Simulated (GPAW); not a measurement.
**In3Cu: band structure with PBEsol**

The system is In3Cu.

```
In Cu
1.0
     4.48277    0.00000    0.00000
     0.00000    4.48277    0.00000
     0.00000    0.00000    4.48277
In Cu
3 1
Direct
  0.50000 0.50000 0.00000
  0.50000 0.00000 0.50000
  0.00000 0.50000 0.50000
  0.00000 0.00000 0.00000
```

The cell comes from a database or a generator and needn't be the stable form of this composition.

```yaml
Program: GPAW 26.7.0
Task: band structure
Functional: PBEsol
Potentials_or_basis: PAW data sets generated in the run's folder for this functional
Cutoff: 600 eV
Basis: pw
k_mesh: 6 × 6 × 6
Occupations: fermi-dirac, width 0.05 eV
Spin: spin-orbit coupling, no magnetisation
Maxiter: 150
Band_path: GXMGRX,MR
Band_points: 60
spin_axis_theta_degrees: 90
spin_axis_phi_degrees: 0
Soc_after_scf: second variation
```

```json
{
 "Pressure": "-3.2 GPa",
 "Band gap along the path": "none (metal or under the smearing width)"
}
```

Levels at the corners of the path, in eV from the Fermi level:
```tsv
point	band 48	band 49	band 50	band 51	band 52	band 53
Γ	-1.66	-0.62	-0.62	-0.62	-0.62	0.66
X	0.38	0.69	0.69	1.06	1.06	1.08
M	-2.06	2.30	2.30	2.34	2.34	2.97
Γ	-1.66	-0.62	-0.62	-0.62	-0.62	0.66
R	-2.32	-1.80	-1.80	-1.80	-1.80	-1.68
X	0.38	0.69	0.69	1.06	1.06	1.08
M	-2.06	2.30	2.30	2.34	2.34	2.97
R	-2.32	-1.80	-1.80	-1.80	-1.80	-1.68
```

Wall time 3.6 min on 1 thread of Arm Neoverse V1, with other jobs on the host, peak memory 0.57 GiB.

Caveat: with these Cu and Au data sets, volumes or pressures lay over 1.5 % or 2 GPa off other programs in two to four cells of ten; spin-orbit coupling was added after a scalar SCF, so levels and gaps hold it while energy, forces, pressure and moments don't; this program's spin-orbit splittings come out too wide for heavy elements.
